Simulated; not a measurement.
# BaNi2P2: the cell at several levels of theory

Aim: relax BaNi2P2 (database structure) with PBE and r2SCAN and see how far the functionals disagree on the cell.

The runs shown are made with an electronic-structure code. PAW datasets, plane waves, zero pressure. (Simulation; spin polarisation is off.)

2 further runs of the same task are left out: 2 set aside as unsound or not needed.

### Step 1. The cell

Space group I4/mmm (No. 139), tetragonal; a = 3.909 Å, c = 12.082 Å in the conventional setting, 18.47 Å³ an atom. Around Ba lie 8 P at 3.38 Å and 8 Ni at 3.60 Å; around Ni lie 4 P at 2.23 Å; around P lie 4 Ni at 2.23 Å.

As a file:

```cif
data_structure
_symmetry_space_group_name_H-M 'I4/mmm'
_symmetry_Int_Tables_number 139
_cell_length_a 3.9095
_cell_length_b 3.9095
_cell_length_c 12.0823
_cell_angle_alpha 90.000
_cell_angle_beta 90.000
_cell_angle_gamma 90.000
_cell_volume 184.67
loop_
_atom_site_label
_atom_site_type_symbol
_atom_site_symmetry_multiplicity
_atom_site_Wyckoff_symbol
_atom_site_fract_x
_atom_site_fract_y
_atom_site_fract_z
_atom_site_occupancy
Ba1 Ba 2 a 0.00000 0.00000 0.00000 1
Ni1 Ni 4 d 0.00000 0.50000 0.25000 1
P1 P 4 e 0.50000 0.50000 0.16077 1
```

### Step 2. Relaxation with PBE

Contents of input.yaml:

```yaml
crystal:
  lattice:
    - [-1.9547469421, 1.9547469421, 6.041130156]
    - [1.9547469421, -1.9547469421, 6.041130156]
    - [1.9547469421, 1.9547469421, -6.041130156]
  atoms:
    - { symbol: Ba, position: [0.0, 0.0, 0.0] }
    - { symbol: Ni, position: [0.75, 0.25, 0.5] }
    - { symbol: Ni, position: [0.25, 0.75, 0.5] }
    - { symbol: P, position: [0.66077013, 0.66077013, 0.0] }
    - { symbol: P, position: [0.33922987, 0.33922987, 0.0] }
kpoints:
  mp_grid: { grid: [8, 8, 8] }
hamiltonian:
  xc: pbe
scf:
  occupations: { method: fermi_dirac, width: 0.02 }
relax:
  f_tol: 0.005
  cell: {}
```

The run is started by

```bash
$ dft run input.yaml --threads 4 --pin off --max-ram 9216MiB --backend cpu --events-out ev --progress --plain --runs-dir out
```

The program printed:

```text
Warning: RAYON_NUM_THREADS=4 ignored (pool sized by the plan → 4); use --threads N
basis.fft_grid_basis auto: the FFT boxes are laid along the combinations [[1, 0, 1], [0, 1, 1], [0, 0, 1]] of the cell's own vectors, 3.909, 3.909 and 6.644 Å long. The dense box has 27×27×45 points. Along the cell's own vectors, as sized, it would have 45×45×45, 2.78 times as many. Of the 16 symmetry operations that the crystal satisfies within crystal.symmetry.tolerance (time reversal apart; of a slab, those that keep its plane) the dense box along the cell's own vectors carries 16, and the one as laid loses 12 of those. basis.fft_grid_basis: typed keeps the cell's own vectors: state it where this run's energies or levels are differenced outside the engine with another run's, or held beside a run that keeps those vectors.
Engine: dft, aarch64-unknown-linux-gnu
Pseudopotentials: kind: paw
Pseudopotential: Ba, paw, valence charge 10, recommended cutoff 420 eV (normal), Ba.paw
Pseudopotential: Ni, paw, valence charge 18, recommended cutoff 420 eV (normal), Ni.paw
Pseudopotential: P, paw, valence charge 5, recommended cutoff 420 eV (normal), P.paw
Functional definition: PBE
  parameter kappa = 0.804
  parameter beta = 0.06672455060314922
  exchange = pbe_x(kappa = kappa, mu = beta*pi^2/3)
  correlation = pbe_c(beta = beta)
Crystal: 5 atoms, lattice volume = 92.333 Å³
Basis set: ecut = 420 eV, 1801 PW (Γ), FFT grids on a1+a3, a2+a3, a3, exchange–correlation on 54×54×90 points (8 copies of the dense FFT grid, shifted against one another)
Bands: 34, of which v1, the nominal top of the filled ones, is band 28 counted from 1 (27 counted from 0)
Symmetry: 16 space group operations
Space group: I4/mmm (ITA 139), of the structure as read, at distance tolerance 4.5e-5 Å
k-points: 59 of 512
Non-local potential: Ba, projectors of the file, l = 0: 3, l = 1: 2, l = 2: 2, l = 3: 2
Non-local potential: Ni, projectors of the file, l = 0: 3, l = 1: 2, l = 2: 3, l = 3: 1
Non-local potential: P, projectors of the file, l = 0: 2, l = 1: 2, l = 2: 2
PAW form: soft (Blöchl's): semilocal exchange-correlation on the pseudo side does not see the compensation charge
PAW one-centre angular grid: Ba, 194 points (default); XC on 64 Gauss nodes
PAW one-centre angular grid: Ni, 590 points (default); XC on 64 Gauss nodes
PAW one-centre angular grid: P, 110 points (default); XC on 64 Gauss nodes
Initial density: superposition of atomic densities (neutral atoms: chi_scale 0, normalization atom), corrected by the library's trained network
Initial wavefunctions: pseudopotential atomic-orbital guess
Functional: x = pbe(κ = 0.804, μ = 0.2195149727645171), c = pbe(β = 0.06672455060314922)
SCF iter   1: F=—  HF=-19144.382149 eV  |F-HF|=—  |Δ(HF+E_count)|=         —  Δρ=1.86e-3  dr2=5.86e-3  ethr=1.77e-3  ⟨swp⟩=9.3  Hψ=10097  notcnv=0
preconditioner: auto → Kerker (q_TF=auto, 2.510 Å⁻¹)  [metal: Δε(μ)=0.014 eV  Ē_g=7.965 eV  σ=0.020 eV  W_gap=0.17  n_scr=32 (ndim 8)  ℏωp=23.8 eV  f_vac=0.000  D(μ)=3.77/eV (n_scr^D=32)]
SCF iter   2: F=—  HF=-19144.379854 eV  |F-HF|=—  |Δ(HF+E_count)|=   2.30e-3  Δρ=1.19e-3  dr2=1.09e-3  ethr=1.05e-5  ⟨swp⟩=3.0  Hψ=5162  notcnv=0  defer=45
SCF iter   3: F=—  HF=-19144.379842 eV  |F-HF|=—  |Δ(HF+E_count)|=   1.13e-5  Δρ=5.14e-4  dr2=5.16e-4  ethr=1.94e-6  ⟨swp⟩=2.0  Hψ=3351  notcnv=0  defer=45
SCF iter   4: F=—  HF=-19144.379839 eV  |F-HF|=—  |Δ(HF+E_count)|=   3.04e-6  Δρ=2.38e-4  dr2=1.13e-4  ethr=9.21e-7  ⟨swp⟩=1.9  Hψ=2670  notcnv=0  defer=45
SCF iter   5: F=—  HF=-19144.379833 eV  |F-HF|=—  |Δ(HF+E_count)|=   6.93e-6  Δρ=1.66e-4  dr2=4.16e-5  ethr=2.03e-7  ⟨swp⟩=1.5  Hψ=2108  notcnv=0  defer=45
SCF iter   6: F=—  HF=-19144.379830 eV  |F-HF|=—  |Δ(HF+E_count)|=   2.95e-6  Δρ=4.12e-5  dr2=2.51e-6  ethr=7.43e-8  ⟨swp⟩=2.1  Hψ=2915  notcnv=0  defer=45
SCF iter   7: F=-19144.379829 eV  HF=-19144.379829 eV  |F-HF|=7.88e-9  |Δ(HF+E_count)|=   2.23e-7  Δρ=7.38e-6  dr2=5.61e-8  ethr=1.79e-10  ⟨swp⟩=4.7  Hψ=10458  notcnv=0
SCF 1 converged in 7 iterations: F = -19144.379829 eV  dr2 = 5.61e-8
relax step   1: F+E_penalty+E_count = -19144.37982934 eV  Δ(F+E_penalty+E_count) = +0.000e0 eV  max|allowed force component| = 3.847e-1 eV/Å  Δτ_max = 0.0000 Å  P = +1.376 GPa  Ω = 92.333 Å³  (7 SCF iters, dr2 threshold 1.00e-7 eV, accepted)
Crystal: 5 atoms, lattice volume = 91.913 Å³
Initial density: handed on by an earlier stage of this run
Initial wavefunctions: those handed on with the density
iter 1 solved again at ethr=1.63e-6 eV; its pass at ethr=3.10e-3 eV (dr2=9.12e-4 eV) is discarded
SCF iter   1: F=—  HF=-19144.391615 eV  |F-HF|=—  |Δ(HF+E_count)|=         —  Δρ=1.09e-3  dr2=9.11e-4  ethr=1.63e-6  ⟨swp⟩=3.0  Hψ=12763  notcnv=0
preconditioner: auto → Kerker (q_TF=auto, 2.512 Å⁻¹)  [metal: Δε(μ)=0.023 eV  Ē_g=7.943 eV  σ=0.020 eV  W_gap=0.28  n_scr=32 (ndim 8)  ℏωp=23.9 eV  f_vac=0.000  D(μ)=4.31/eV (n_scr^D=32)]
SCF iter   2: F=—  HF=-19144.391468 eV  |F-HF|=—  |Δ(HF+E_count)|=   1.47e-4  Δρ=6.05e-4  dr2=4.03e-4  ethr=1.63e-6  ⟨swp⟩=1.0  Hψ=2009  notcnv=0
SCF iter   3: F=—  HF=-19144.391379 eV  |F-HF|=—  |Δ(HF+E_count)|=   8.97e-5  Δρ=9.92e-5  dr2=1.63e-5  ethr=7.20e-7  ⟨swp⟩=2.0  Hψ=3210  notcnv=0
SCF iter   4: F=—  HF=-19144.391376 eV  |F-HF|=—  |Δ(HF+E_count)|=   2.72e-6  Δρ=3.92e-5  dr2=1.89e-6  ethr=2.92e-8  ⟨swp⟩=2.4  Hψ=3175  notcnv=0
iter 5 did not close the SCF: its close was put off for the readings that it lacked (scf_convergence_deferred on its scf_iter line)
SCF iter   5: F=-19144.391375 eV  HF=-19144.391376 eV  |F-HF|=1.73e-7  |Δ(HF+E_count)|=   2.95e-7  Δρ=1.62e-5  dr2=2.59e-7  ethr=3.37e-9  ⟨swp⟩=2.0  Hψ=3375  notcnv=0
SCF iter   6: F=-19144.391375 eV  HF=-19144.391376 eV  |F-HF|=1.09e-7  |Δ(HF+E_count)|=   4.58e-9  Δρ=1.12e-5  dr2=1.05e-7  ethr=4.62e-10  ⟨swp⟩=4.4  Hψ=9188  notcnv=0
SCF 2 converged in 6 iterations: F = -19144.391375 eV  dr2 = 1.05e-7
relax step   2: F+E_penalty+E_count = -19144.39137543 eV  Δ(F+E_penalty+E_count) = -1.155e-2 eV  max|allowed force component| = 1.669e-1 eV/Å  Δτ_max = 0.0227 Å  P = +1.061 GPa  Ω = 91.913 Å³  energy of the carried Pulay correction = +7.069e-5 eV  (6 SCF iters, dr2 threshold 5.00e-7 eV, accepted)
Crystal: 5 atoms, lattice volume = 92.629 Å³
Basis set: ecut = 420 eV, 1833 PW (Γ), FFT grids on a1+a3, a2+a3, a3, exchange–correlation on 54×54×90 points (8 copies of the dense FFT grid, shifted against one another)
iter 1 solved again at ethr=4.52e-6 eV; its pass at ethr=3.10e-3 eV (dr2=2.53e-3 eV) is discarded
SCF iter   1: F=—  HF=-19144.395489 eV  |F-HF|=—  |Δ(HF+E_count)|=         —  Δρ=1.71e-3  dr2=2.05e-3  ethr=4.52e-6  ⟨swp⟩=2.1  Hψ=10673  notcnv=0
preconditioner: auto → Kerker (q_TF=auto, 2.509 Å⁻¹)  [metal: Δε(μ)=0.016 eV  Ē_g=7.904 eV  σ=0.020 eV  W_gap=0.20  n_scr=32 (ndim 8)  ℏωp=23.8 eV  f_vac=0.000  D(μ)=4.49/eV (n_scr^D=32)]
SCF iter   2: F=—  HF=-19144.395302 eV  |F-HF|=—  |Δ(HF+E_count)|=   1.86e-4  Δρ=5.00e-4  dr2=2.05e-4  ethr=3.66e-6  ⟨swp⟩=1.7  Hψ=2215  notcnv=0
SCF iter   3: F=—  HF=-19144.395284 eV  |F-HF|=—  |Δ(HF+E_count)|=   1.80e-5  Δρ=1.17e-4  dr2=1.54e-5  ethr=3.66e-7  ⟨swp⟩=2.3  Hψ=2849  notcnv=0
SCF iter   4: F=—  HF=-19144.395284 eV  |F-HF|=—  |Δ(HF+E_count)|=   6.35e-8  Δρ=4.52e-5  dr2=2.45e-6  ethr=2.75e-8  ⟨swp⟩=2.2  Hψ=3199  notcnv=0
iter 5 did not close the SCF: its close was put off for the readings that it lacked (scf_convergence_deferred on its scf_iter line)
SCF iter   5: F=-19144.395284 eV  HF=-19144.395284 eV  |F-HF|=8.68e-8  |Δ(HF+E_count)|=   2.22e-7  Δρ=9.11e-6  dr2=2.11e-7  ethr=4.38e-9  ⟨swp⟩=2.3  Hψ=3165  notcnv=0
SCF iter   6: F=-19144.395284 eV  HF=-19144.395284 eV  |F-HF|=4.24e-8  |Δ(HF+E_count)|=   4.67e-9  Δρ=7.24e-6  dr2=6.00e-8  ethr=3.77e-10  ⟨swp⟩=4.0  Hψ=8900  notcnv=0
SCF 3 converged in 6 iterations: F = -19144.395284 eV  dr2 = 6.00e-8
relax step   3: F+E_penalty+E_count = -19144.39528400 eV  Δ(F+E_penalty+E_count) = -3.909e-3 eV  max|allowed force component| = 1.968e-2 eV/Å  Δτ_max = 0.0085 Å  P = +0.043 GPa  Ω = 92.629 Å³  energy of the carried Pulay correction = -4.935e-5 eV  (6 SCF iters, dr2 threshold 5.00e-7 eV, accepted)
Crystal: 5 atoms, lattice volume = 92.643 Å³
iter 1 solved again at ethr=1.05e-7 eV; its pass at ethr=3.10e-3 eV (dr2=5.89e-5 eV) is discarded
SCF iter   1: F=—  HF=-19144.395363 eV  |F-HF|=—  |Δ(HF+E_count)|=         —  Δρ=2.25e-4  dr2=5.91e-5  ethr=1.05e-7  ⟨swp⟩=2.7  Hψ=10445  notcnv=0
preconditioner: auto → Kerker (q_TF=auto, 2.509 Å⁻¹)  [metal: Δε(μ)=0.002 eV  Ē_g=7.896 eV  σ=0.020 eV  W_gap=0.02  n_scr=32 (ndim 8)  ℏωp=23.8 eV  f_vac=0.000  D(μ)=4.60/eV (n_scr^D=32)]
SCF iter   2: F=—  HF=-19144.395370 eV  |F-HF|=—  |Δ(HF+E_count)|=   7.18e-6  Δρ=9.02e-5  dr2=1.71e-5  ethr=1.05e-7  ⟨swp⟩=1.5  Hψ=2046  notcnv=0
SCF iter   3: F=—  HF=-19144.395361 eV  |F-HF|=—  |Δ(HF+E_count)|=   8.88e-6  Δρ=3.96e-5  dr2=3.72e-6  ethr=3.05e-8  ⟨swp⟩=2.2  Hψ=3273  notcnv=0
SCF iter   4: F=—  HF=-19144.395361 eV  |F-HF|=—  |Δ(HF+E_count)|=   4.52e-7  Δρ=1.42e-5  dr2=2.85e-7  ethr=6.64e-9  ⟨swp⟩=1.9  Hψ=2777  notcnv=0
iter 5 did not close the SCF: its close was put off for the readings that it lacked (scf_convergence_deferred on its scf_iter line)
SCF iter   5: F=-19144.395361 eV  HF=-19144.395361 eV  |F-HF|=8.87e-9  |Δ(HF+E_count)|=   5.25e-8  Δρ=3.87e-6  dr2=2.02e-8  ethr=5.08e-10  ⟨swp⟩=2.0  Hψ=3221  notcnv=0
SCF iter   6: F=-19144.395361 eV  HF=-19144.395361 eV  |F-HF|=6.00e-10  |Δ(HF+E_count)|=  2.58e-10  Δρ=1.23e-6  dr2=2.38e-9  ethr=3.60e-11  ⟨swp⟩=4.0  Hψ=9104  notcnv=0
SCF 4 converged in 6 iterations: F = -19144.395361 eV  dr2 = 2.38e-9
relax step   4: F+E_penalty+E_count = -19144.39536057 eV  Δ(F+E_penalty+E_count) = -7.657e-5 eV  max|allowed force component| = 6.032e-3 eV/Å  Δτ_max = 0.0017 Å  P = -0.013 GPa  Ω = 92.643 Å³  energy of the carried Pulay correction = -5.182e-5 eV  (6 SCF iters, dr2 threshold 3.07e-8 eV, accepted)
Crystal: 5 atoms, lattice volume = 92.614 Å³
iter 1 solved again at ethr=8.50e-7 eV; its pass at ethr=3.10e-3 eV (dr2=4.76e-4 eV) is discarded
SCF iter   1: F=—  HF=-19144.395487 eV  |F-HF|=—  |Δ(HF+E_count)|=         —  Δρ=6.30e-4  dr2=4.69e-4  ethr=8.50e-7  ⟨swp⟩=2.5  Hψ=10383  notcnv=0
preconditioner: auto → Kerker (q_TF=auto, 2.509 Å⁻¹)  [metal: Δε(μ)=0.008 eV  Ē_g=7.889 eV  σ=0.020 eV  W_gap=0.10  n_scr=32 (ndim 8)  ℏωp=23.8 eV  f_vac=0.000  D(μ)=4.66/eV (n_scr^D=32)]
SCF iter   2: F=—  HF=-19144.395454 eV  |F-HF|=—  |Δ(HF+E_count)|=   3.28e-5  Δρ=2.05e-4  dr2=1.04e-4  ethr=8.37e-7  ⟨swp⟩=1.6  Hψ=2058  notcnv=0
SCF iter   3: F=—  HF=-19144.395439 eV  |F-HF|=—  |Δ(HF+E_count)|=   1.54e-5  Δρ=1.15e-4  dr2=3.04e-5  ethr=1.86e-7  ⟨swp⟩=2.1  Hψ=3422  notcnv=0
SCF iter   4: F=—  HF=-19144.395437 eV  |F-HF|=—  |Δ(HF+E_count)|=   2.53e-6  Δρ=3.73e-5  dr2=2.21e-6  ethr=5.42e-8  ⟨swp⟩=1.9  Hψ=2650  notcnv=0
SCF iter   5: F=—  HF=-19144.395437 eV  |F-HF|=—  |Δ(HF+E_count)|=   7.29e-8  Δρ=1.07e-5  dr2=1.35e-7  ethr=3.94e-9  ⟨swp⟩=2.0  Hψ=3299  notcnv=0
SCF iter   6: F=—  HF=-19144.395437 eV  |F-HF|=—  |Δ(HF+E_count)|=   7.91e-9  Δρ=3.08e-6  dr2=1.57e-8  ethr=2.42e-10  ⟨swp⟩=2.0  Hψ=3337  notcnv=0
SCF iter   7: F=-19144.395437 eV  HF=-19144.395437 eV  |F-HF|=3.64e-12  |Δ(HF+E_count)|=   1.40e-9  Δρ=8.32e-7  dr2=6.46e-10  ethr=1.28e-11  ⟨swp⟩=5.5  Hψ=8891  notcnv=0
SCF 5 converged in 7 iterations: F = -19144.395437 eV  dr2 = 6.46e-10
relax step   5: F+E_penalty+E_count = -19144.39543659 eV  Δ(F+E_penalty+E_count) = -7.602e-5 eV  max|allowed force component| = 3.881e-3 eV/Å  Δτ_max = 0.0023 Å  P = -0.026 GPa  Ω = 92.614 Å³  energy of the carried Pulay correction = -4.689e-5 eV  (7 SCF iters, dr2 threshold 7.20e-9 eV, accepted)
Initial wavefunctions: pseudopotential atomic-orbital guess (no wavefunctions were taken with the density)
iter 1 solved again at ethr=1.77e-6 eV; its pass at ethr=3.10e-3 eV (dr2=9.92e-4 eV) is discarded
SCF iter   1: F=—  HF=-19144.395182 eV  |F-HF|=—  |Δ(HF+E_count)|=         —  Δρ=2.01e-4  dr2=8.00e-7  ethr=1.77e-6  ⟨swp⟩=3.8  Hψ=16016  notcnv=0
eigensolver tolerance schedule: the retry pair's looser diagonalisation over-reported the residual by 1238.14 of it (diagonalisation noise at 2.42 of the residual, at the tolerance the schedule requests for it); recorded, not acted on — ethr = c·dr2/N_el stays at c = 1.0e-1
preconditioner: auto → Kerker (q_TF=auto, 2.509 Å⁻¹)  [metal: Δε(μ)=0.004 eV  Ē_g=7.892 eV  σ=0.020 eV  W_gap=0.05  n_scr=32 (ndim 8)  ℏωp=23.8 eV  f_vac=0.000  D(μ)=4.66/eV (n_scr^D=32)]
SCF iter   2: F=—  HF=-19144.395415 eV  |F-HF|=—  |Δ(HF+E_count)|=   2.33e-4  Δρ=1.02e-4  dr2=1.98e-7  ethr=1.43e-9  ⟨swp⟩=3.4  Hψ=4816  notcnv=0
SCF iter   3: F=—  HF=-19144.395493 eV  |F-HF|=—  |Δ(HF+E_count)|=   7.80e-5  Δρ=7.04e-6  dr2=2.29e-8  ethr=3.53e-10  ⟨swp⟩=2.0  Hψ=3205  notcnv=0
SCF iter   4: F=—  HF=-19144.395493 eV  |F-HF|=—  |Δ(HF+E_count)|=   7.52e-8  Δρ=1.58e-6  dr2=1.35e-9  ethr=4.09e-11  ⟨swp⟩=2.0  Hψ=3339  notcnv=0
SCF iter   5: F=—  HF=-19144.395493 eV  |F-HF|=—  |Δ(HF+E_count)|=   1.83e-9  Δρ=2.94e-7  dr2=5.88e-11  ethr=2.40e-12  ⟨swp⟩=2.0  Hψ=3417  notcnv=0
SCF iter   6: F=-19144.395493 eV  HF=-19144.395493 eV  |F-HF|=7.28e-12  |Δ(HF+E_count)|=  4.37e-11  Δρ=1.38e-7  dr2=1.61e-11  ethr=1.00e-12  ⟨swp⟩=5.6  Hψ=7639  notcnv=0
SCF 6 converged in 6 iterations: F = -19144.395493 eV  dr2 = 1.61e-11
relax step   6: F+E_penalty+E_count = -19144.39549286 eV  Δ(F+E_penalty+E_count) = -5.627e-5 eV  max|allowed force component| = 3.906e-3 eV/Å  Δτ_max = 0.0000 Å  P = -0.027 GPa  Ω = 92.614 Å³  stress off target by 3.76e-2 GPa  SCF on the basis re-selected at this cell (its energy is not comparable with the rows above)  (6 SCF iters)
basis re-selected at this cell: Δ(F+E_penalty+E_count) = -5.627e-5 eV, ΔP = -0.001 GPa vs the last step (what re-selecting the basis moved, of the pressure what is left beyond the Pulay correction that the steps carried, after the strain that the cell walked since its last selection, with what the two solves' SCF thresholds leave and, on support functions, any second-order correction that the steps lacked; it is no measure of the basis error at this ecutwfc). This SCF's stress stands 3.76e-2 GPa from its target on what of the cell is left free (relax.cell.stress_tol is 5.00e-2 GPa) and its largest allowed force component is 3.91e-3 eV/Å (relax.f_tol is 5.00e-3 eV/Å): within both
SCF converged after 6 iterations
Free energy (F): -19144.395493 eV
Harris-Foulkes:  -19144.395493 eV  (|F-HF|=7.28e-12)
Internal energy: -19144.389549 eV  (E = F + TS)
E sigma→0 (E₀):  -19144.392521 eV
Entropy (-TS):   -0.005944 eV (-1.189 meV/atom)
Fermi energy:    11.721181 eV
--- Per-component energies (eV) ---
  E_band       = -780.202337
  E_kinetic    = 879.868608
  E_local      = -11688.146380  (includes V_loc(G=0)·N_el)
  E_nonlocal   = 1397.319151
  E_hartree    = 5108.579935
  E_xc         = -463.451292
  E_vxc        = -479.697301  (∫ρ·V_xc dr)
  E_paw        = -9626.777785  (= ΣΔE_a)
  E_vpaw       = -1106.707846  (= ΣTr[D̂ρ^β])
  E_aug_tail   = 0.001027  (compensation charges beyond the density's cutoff)
  E_ewald      = -4751.782813
  E_smearing   = -0.005944  (= −TS)
  E_closure    = 0.000000  (closes the sum)
  Σ components = -19144.395493   (vs F -19144.395493, Δ=0.00e0)
--- Forces (eV/Å), atoms counted from 1 ---
  atom   1  Ba     0.00000000     0.00000000    -0.00000000
  atom   2  Ni     0.00000000    -0.00000000     0.00000000
  atom   3  Ni     0.00000000     0.00000000     0.00000000
  atom   4  P      0.00000000     0.00000000     0.00390572
  atom   5  P      0.00000000     0.00000000    -0.00390572
  max |Σ_I F_I| component: 3.47e-18 eV/Å
--- Stress (GPa, compression-positive) ---
       -0.037636       0.000000      -0.000000
        0.000000      -0.037636       0.000000
        0.000000       0.000000      -0.005683
  P = ⅓ Tr σ = -0.0270 GPa (-0.270 kbar)
--- Relaxed structure (5 steps of the walk, 5 accepted, 1 SCFs on fresh bases) ---
  F+E_penalty+E_count = -19144.39549286 eV   max|allowed force component| = 3.906e-3 eV/Å   (the final SCF, on the basis selected at the relaxed cell)
  cell:  # Å, volume = 92.6138 Å³
    - [-1.9613202493335538, 1.9613202493335538, 6.018921804078712]
    - [1.9613202493335538, -1.9613202493335538, 6.018921804078712]
    - [1.9613202493335538, 1.9613202493335538, -6.018921804078712]
  atoms:
    - { symbol: Ba, position: [-1.4357607195848058e-20, -1.4357607195848133e-20, -5.603654530818566e-35] }
    - { symbol: Ni, position: [0.7500000000000001, 0.24999999999999997, 0.5000000000000001] }
    - { symbol: Ni, position: [0.24999999999999997, 0.7500000000000001, 0.5000000000000001] }
    - { symbol: P, position: [0.6578613196562676, 0.6578613196562676, -1.1491696251558243e-34] }
    - { symbol: P, position: [0.3421386803437323, 0.3421386803437323, -1.0158696957034768e-34] }
```

Run time: 15 s. Hardware: 4 threads of Arm Neoverse V2, shared host; peak memory 0.51 GiB.

Step by step:

```tsv
step	energy change (meV/atom)	largest force (eV/Å)	pressure (GPa)	volume (Å³/atom)
1	0.0	0.3847	1.38	18.467
2	-2.3	0.1669	1.06	18.383
3	-3.1	0.0197	0.04	18.526
4	-3.1	0.0060	-0.01	18.529
5	-3.1	0.0039	-0.03	18.523
6	-3.1	0.0039	-0.03	18.523
```

The table lists every geometry solved, with passes on a fresh basis, whose energies don't compare exactly with the rows above.

|  | before | after | change |
| --- | --- | --- | --- |
| a (Å) | 3.909 | 3.923 | +0.34 % |
| c (Å) | 12.082 | 12.038 | -0.37 % |
| volume (Å³/atom) | 18.467 | 18.523 | +0.30 % |
| shortest distance (Å) | 2.232 | 2.253 | +0.94 % |
| space group | I4/mmm | I4/mmm | same |

(Continued in part 2 of 2.)
